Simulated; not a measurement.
# InH₂+ (triplet): correlated methods under varied settings at distance In1–H2 = 2.173 Å

Aim: run InH₂+ (triplet) at one geometry under a spread of methods and options, and see what each costs and gives.

Method: the settings change from run to run; program: unnamed code, Gaussian basis.

21 further runs of the same task are left out: 15 that didn't finish, 6 set aside as unsound or not needed.

**1. What is computed**

The geometry derives from a PBE0/def2-TZVP stationary point (not a proven minimum). One bond is set to the value named and the two fragments are kept rigid. No spin-orbit coupling is included. Elements past krypton take def2 core potentials.

3 atoms, charge 1, spin multiplicity 3.

Atoms are counted from 1 here; the program's logs count them from 0.

Bond lengths: In1–H2 2.173 Å, In1–H3 1.966 Å. Angles: H2–In1–H3 71.1°.

**2. CASSCF(6,4)/def2-SVP**

in.yaml

```yaml
crystal:
  periodic: [false, false, false]
  atoms:
    - {symbol: In, position_ang: [0.000000, -0.001037, -0.029054]}
    - {symbol: H, position_ang: [0.000000, 1.262408, 1.738893]}
    - {symbol: H, position_ang: [0.000000, -1.144330, 1.570764]}
basis:
  gaussian: {orbitals: def2-SVP}
total_charge: 1
magnetization: {spin_polarized: false, initial_magnetization: 2}
hamiltonian: {pseudopotentials: {relativity: scalar}}
correlation: {active_space: {window: {electrons: 6, orbitals: 4}}}
output: {forces: true}
```

Launch:

```sh
dft run in.yaml --threads 1 --pin off --events-out ev --progress --plain --max-ram 2393MiB
```

What it wrote:

```text
Functional definition: HF
  name "HF"
  cite "Fock, Z. Phys. 61, 126 (1930) doi:10.1007/BF01340294"
  parent pbe
  exchange = exact_x
  correlation = 0
441 factors; integrals over basis functions are off by at most 5.5e-4 eV
mean field evaluation 1: about -5169.6448 eV, gradient 5.0e0 eV
mean field evaluation 2: about -5169.6642 eV, gradient 4.9e0 eV
mean field evaluation 4: about -5170.0559 eV, gradient 8.7e-1 eV
mean field evaluation 8: about -5170.0881 eV, gradient 2.3e-1 eV
mean field evaluation 16: about -5168.6355 eV, gradient 7.6e0 eV
mean field -5170.09221100 eV, -189.9973843398 hartree, gradient 3.1e-6 eV, S^2 2.000000; 2 other end points of the search recorded, 0 dependent functions left out
reference -5170.09221100 eV, -189.9973843398 hartree; 12, 10 occupied and 24, 26 virtual orbitals, 441 factors
state -5170.09331198 eV, -189.9974248000 hartree
the calculation of the forces begins
Total energy: -5170.09331198 eV, -189.9974248000 hartree
Relativity: scalar
Atom 0 at     0.000000    -0.001037    -0.029054 Å, force     0.000000    -0.232127    -0.199984 eV/Å
Atom 1 at     0.000000     1.262408     1.738893 Å, force    -0.000000     0.197911     0.263126 eV/Å
Atom 2 at     0.000000    -1.144330     1.570764 Å, force    -0.000000     0.034216    -0.063142 eV/Å
Dipole moment:    -0.000000     0.049603     0.126133 e Å
```

Run time: 0.63 s. Hardware: 1 thread of Arm Neoverse V2, shared host.

From the report: 16 determinants; active occupations 2.00, 2.00, 1.00, 1.00.

**3. HF/def2-SVP**

in.yaml: that of step 2 with these lines changed.

```diff
@@ -10,4 +10,3 @@
 magnetization: {spin_polarized: false, initial_magnetization: 2}
-hamiltonian: {pseudopotentials: {relativity: scalar}}
-correlation: {active_space: {window: {electrons: 6, orbitals: 4}}}
-output: {forces: true}
+hamiltonian: {xc: hf, pseudopotentials: {relativity: scalar}}
+output: {orbitals: {seedname: orbitals}}
```

Same command.

What it wrote:

```text
Functional definition: HF
  name "HF"
  cite "Fock, Z. Phys. 61, 126 (1930) doi:10.1007/BF01340294"
  parent pbe
  exchange = exact_x
  correlation = 0
441 factors; integrals over basis functions are off by at most 5.5e-4 eV
mean field evaluation 1: about -5169.6448 eV, gradient 5.0e0 eV
mean field evaluation 2: about -5169.6642 eV, gradient 4.9e0 eV
mean field evaluation 4: about -5170.0559 eV, gradient 8.7e-1 eV
mean field evaluation 8: about -5170.0881 eV, gradient 2.3e-1 eV
mean field evaluation 16: about -5160.4519 eV, gradient 2.1e1 eV
mean field evaluation 32: about -5169.9480 eV, gradient 1.1e0 eV
mean field -5170.09221100 eV, -189.9973843398 hartree, gradient 1.6e-5 eV, S^2 2.000000; 0 other end points of the search recorded, 0 dependent functions left out
reference -5170.09221100 eV, -189.9973843398 hartree; 12, 10 occupied and 24, 26 virtual orbitals, 441 factors
Total energy: -5170.09221100 eV, -189.9973843398 hartree
Relativity: scalar
```

Wall time 0.3 s (1 thread of Arm Neoverse V2, shared host).

**4. BCCD(T) on ROHF/def2-SVP**

in.yaml: that of step 3 with these lines changed.

```diff
@@ -10,3 +10,3 @@
 magnetization: {spin_polarized: false, initial_magnetization: 2}
-hamiltonian: {xc: hf, pseudopotentials: {relativity: scalar}}
-output: {orbitals: {seedname: orbitals}}
+correlation: {method: bccd_t, electrons: all}
+output: {forces: true}
```

Launched as before.

What it wrote:

```text
Functional definition: HF
  name "HF"
  cite "Fock, Z. Phys. 61, 126 (1930) doi:10.1007/BF01340294"
  parent pbe
  exchange = exact_x
  correlation = 0
441 factors; integrals over basis functions are off by at most 5.5e-4 eV
mean field evaluation 1: about -5169.6445 eV, gradient 5.0e0 eV
mean field evaluation 2: about -5169.6640 eV, gradient 4.9e0 eV
mean field evaluation 4: about -5170.0556 eV, gradient 8.7e-1 eV
mean field evaluation 8: about -5170.0877 eV, gradient 2.3e-1 eV
mean field evaluation 16: about -5169.6445 eV, gradient 4.9e0 eV
mean field evaluation 32: about -5169.7871 eV, gradient 2.8e0 eV
mean field -5170.09188300 eV, -189.9973722863 hartree, gradient 3.1e-6 eV, S^2 2.000000; 2 other end points of the search recorded, 0 dependent functions left out
reference -5170.09188300 eV, -189.9973722863 hartree; 12, 10 occupied and 24, 26 virtual orbitals, 441 factors
second order -1.96674161 eV of doubles, -0.20782429 eV of singles
cycle   1  -2.45134379 eV  change   -2.7e-1 eV  update   6.5e-2
cycle   2  -2.58964061 eV  change   -1.4e-1 eV  update   2.8e-2
cycle   3  -2.60997103 eV  change   -2.0e-2 eV  update   1.4e-2
cycle   4  -2.61937774 eV  change   -9.4e-3 eV  update   8.5e-3
cycle   5  -2.62049246 eV  change   -1.1e-3 eV  update   3.0e-3
cycle   6  -2.61895385 eV  change    1.5e-3 eV  update   7.8e-4
cycle   7  -2.61917987 eV  change   -2.3e-4 eV  update   3.6e-4
cycle   8  -2.61896988 eV  change    2.1e-4 eV  update   2.0e-4
cycle   9  -2.61885540 eV  change    1.1e-4 eV  update   9.5e-5
cycle  10  -2.61895192 eV  change   -9.7e-5 eV  update   4.2e-5
cycle  11  -2.61895670 eV  change   -4.8e-6 eV  update   1.5e-5
cycle  12  -2.61896332 eV  change   -6.6e-6 eV  update   5.6e-6
cycle  13  -2.61896095 eV  change    2.4e-6 eV  update   1.6e-6
cycle  14  -2.61896104 eV  change   -8.9e-8 eV  update   6.6e-7
cycle  15  -2.61896106 eV  change   -2.0e-8 eV  update   3.2e-7
perturbative correction -0.07570877 eV, -0.0027822461 hartree
the calculation of the forces begins
Total energy: -5172.78655284 eV, -190.0963995761 hartree
Atom 0 at     0.000000    -0.001037    -0.029054 Å, force     0.000000    -0.026665     0.317207 eV/Å
Atom 1 at     0.000000     1.262408     1.738893 Å, force     0.000000    -0.083988    -0.138828 eV/Å
Atom 2 at     0.000000    -1.144330     1.570764 Å, force    -0.000000     0.110653    -0.178379 eV/Å
Dipole moment:     0.000000     0.028512     0.113551 e Å
```

Run time: 7 s. Hardware: 1 thread of Arm Neoverse V2, shared host.

From the report: correlation -2.6947 eV; largest double amplitude 0.08.

**5. CCSD on UHF/def2-mTZVP**

in.yaml

```yaml
crystal:
  periodic: [false, false, false]
  atoms:
    - {symbol: In, position_ang: [0.000000, -0.001037, -0.029054]}
    - {symbol: H, position_ang: [0.000000, 1.262408, 1.738893]}
    - {symbol: H, position_ang: [0.000000, -1.144330, 1.570764]}
basis:
  gaussian: {orbitals: def2-mTZVP}
total_charge: 1
magnetization: {spin_polarized: true, initial_magnetization: 2}
hamiltonian: {pseudopotentials: {relativity: none}}
correlation: {method: ccsd, electrons: outside_noble_gas}
output: {forces: true}
```

Same command.

What it wrote:

```text
Functional definition: HF
  name "HF"
  cite "Fock, Z. Phys. 61, 126 (1930) doi:10.1007/BF01340294"
  parent pbe
  exchange = exact_x
  correlation = 0
509 factors; integrals over basis functions are off by at most 1.6e-4 eV
mean field evaluation 1: about -5169.7629 eV, gradient 6.1e0 eV
mean field evaluation 2: about -5169.7877 eV, gradient 6.1e0 eV
mean field evaluation 4: about -5170.5267 eV, gradient 1.1e0 eV
mean field evaluation 8: about -5170.5631 eV, gradient 2.2e-3 eV
mean field evaluation 16: about -5170.4972 eV, gradient 1.1e0 eV
mean field -5170.56314846 eV, -190.0146909725 hartree, gradient 1.4e-6 eV, S^2 2.075274; 0 other end points of the search recorded, 0 dependent functions left out
9 core orbitals not correlated: weight in the atoms' cores, before any rotation towards them, 0.998 or more for the frozen orbitals, at most 0.002 for the correlated occupied ones
reference -5170.56314846 eV, -190.0146909725 hartree; 3, 1 occupied and 30, 32 virtual orbitals, 509 factors
second order -0.61998715 eV of doubles, -0.00000000 eV of singles
cycle   1  -0.81711982 eV  change   -2.0e-1 eV  update   5.5e-2
cycle   2  -0.99434932 eV  change   -1.8e-1 eV  update   3.2e-2
cycle   3  -1.01688305 eV  change   -2.3e-2 eV  update   1.1e-2
cycle   4  -1.02889884 eV  change   -1.2e-2 eV  update   4.6e-3
cycle   5  -1.02723554 eV  change    1.7e-3 eV  update   1.8e-3
cycle   6  -1.02890646 eV  change   -1.7e-3 eV  update   7.0e-4
cycle   7  -1.02882455 eV  change    8.2e-5 eV  update   2.5e-4
cycle   8  -1.02859734 eV  change    2.3e-4 eV  update   9.8e-5
cycle   9  -1.02872923 eV  change   -1.3e-4 eV  update   5.0e-5
cycle  10  -1.02869151 eV  change    3.8e-5 eV  update   2.2e-5
cycle  11  -1.02869629 eV  change   -4.8e-6 eV  update   5.3e-6
cycle  12  -1.02869689 eV  change   -6.0e-7 eV  update   1.6e-6
cycle  13  -1.02869708 eV  change   -1.9e-7 eV  update   5.0e-7
the calculation of the forces begins
Total energy: -5171.59184554 eV, -190.0524948927 hartree
Atom 0 at     0.000000    -0.001037    -0.029054 Å, force    -0.000000     0.001200     0.007817 eV/Å
Atom 1 at     0.000000     1.262408     1.738893 Å, force     0.000000     0.038850    -0.001797 eV/Å
Atom 2 at     0.000000    -1.144330     1.570764 Å, force     0.000000    -0.040049    -0.006020 eV/Å
Dipole moment:     0.000000     0.025724     0.103415 e Å
```

It took 1.3 s on 1 thread of Arm Neoverse V2, shared host.

From the report: ⟨S²⟩ of the determinant 2.075 (pure triplet: 2.00); correlation -1.0287 eV; T1 0.028; largest double amplitude 0.09.

**6. CCSD(T) on ROHF/def2-SVPD**

in.yaml

```yaml
crystal:
  periodic: [false, false, false]
  atoms:
    - {symbol: In, position_ang: [0.000000, -0.001037, -0.029054]}
    - {symbol: H, position_ang: [0.000000, 1.262408, 1.738893]}
    - {symbol: H, position_ang: [0.000000, -1.144330, 1.570764]}
basis:
  gaussian: {orbitals: def2-SVPD}
total_charge: 1
magnetization: {spin_polarized: false, initial_magnetization: 2}
correlation: {method: ccsd_t, electrons: all}
scf: {lower_state_search: light}
```

Same command.

What it wrote:

```text
Functional definition: HF
  name "HF"
  cite "Fock, Z. Phys. 61, 126 (1930) doi:10.1007/BF01340294"
  parent pbe
  exchange = exact_x
  correlation = 0
584 factors; integrals over basis functions are off by at most 2.8e-4 eV
mean field evaluation 1: about -5169.6578 eV, gradient 5.0e0 eV
mean field evaluation 2: about -5169.6641 eV, gradient 5.0e0 eV
mean field evaluation 4: about -5170.0800 eV, gradient 9.0e-1 eV
mean field evaluation 8: about -5170.1128 eV, gradient 2.4e-1 eV
mean field evaluation 16: about -5169.6578 eV, gradient 5.0e0 eV
mean field evaluation 32: about -5170.0371 eV, gradient 7.1e-1 eV
mean field -5170.11717855 eV, -189.9983018804 hartree, gradient 2.6e-6 eV, S^2 2.000000; 2 other end points of the search recorded, 0 dependent functions left out
reference -5170.11717855 eV, -189.9983018804 hartree; 12, 10 occupied and 36, 38 virtual orbitals, 584 factors
second order -2.10903277 eV of doubles, -0.20795176 eV of singles
cycle   1  -2.57440768 eV  change   -2.5e-1 eV  update   6.5e-2
cycle   2  -2.74458811 eV  change   -1.7e-1 eV  update   2.8e-2
cycle   3  -2.76991739 eV  change   -2.5e-2 eV  update   1.4e-2
cycle   4  -2.78070865 eV  change   -1.1e-2 eV  update   7.6e-3
cycle   5  -2.78287043 eV  change   -2.2e-3 eV  update   2.5e-3
cycle   6  -2.78251292 eV  change    3.6e-4 eV  update   7.4e-4
cycle   7  -2.78284471 eV  change   -3.3e-4 eV  update   3.8e-4
cycle   8  -2.78289996 eV  change   -5.5e-5 eV  update   1.9e-4
cycle   9  -2.78281218 eV  change    8.8e-5 eV  update   7.7e-5
cycle  10  -2.78287531 eV  change   -6.3e-5 eV  update   2.9e-5
cycle  11  -2.78287389 eV  change    1.4e-6 eV  update   1.0e-5
perturbative correction -0.07311099 eV, -0.0026867793 hartree
Total energy: -5172.97316343 eV, -190.1032573890 hartree
```

Wall time 2.5 s (1 thread of Arm Neoverse V2, shared host).

From the report: correlation -2.8560 eV; T1 0.024; largest double amplitude 0.07.

(Part 1 of 2 ends here.)
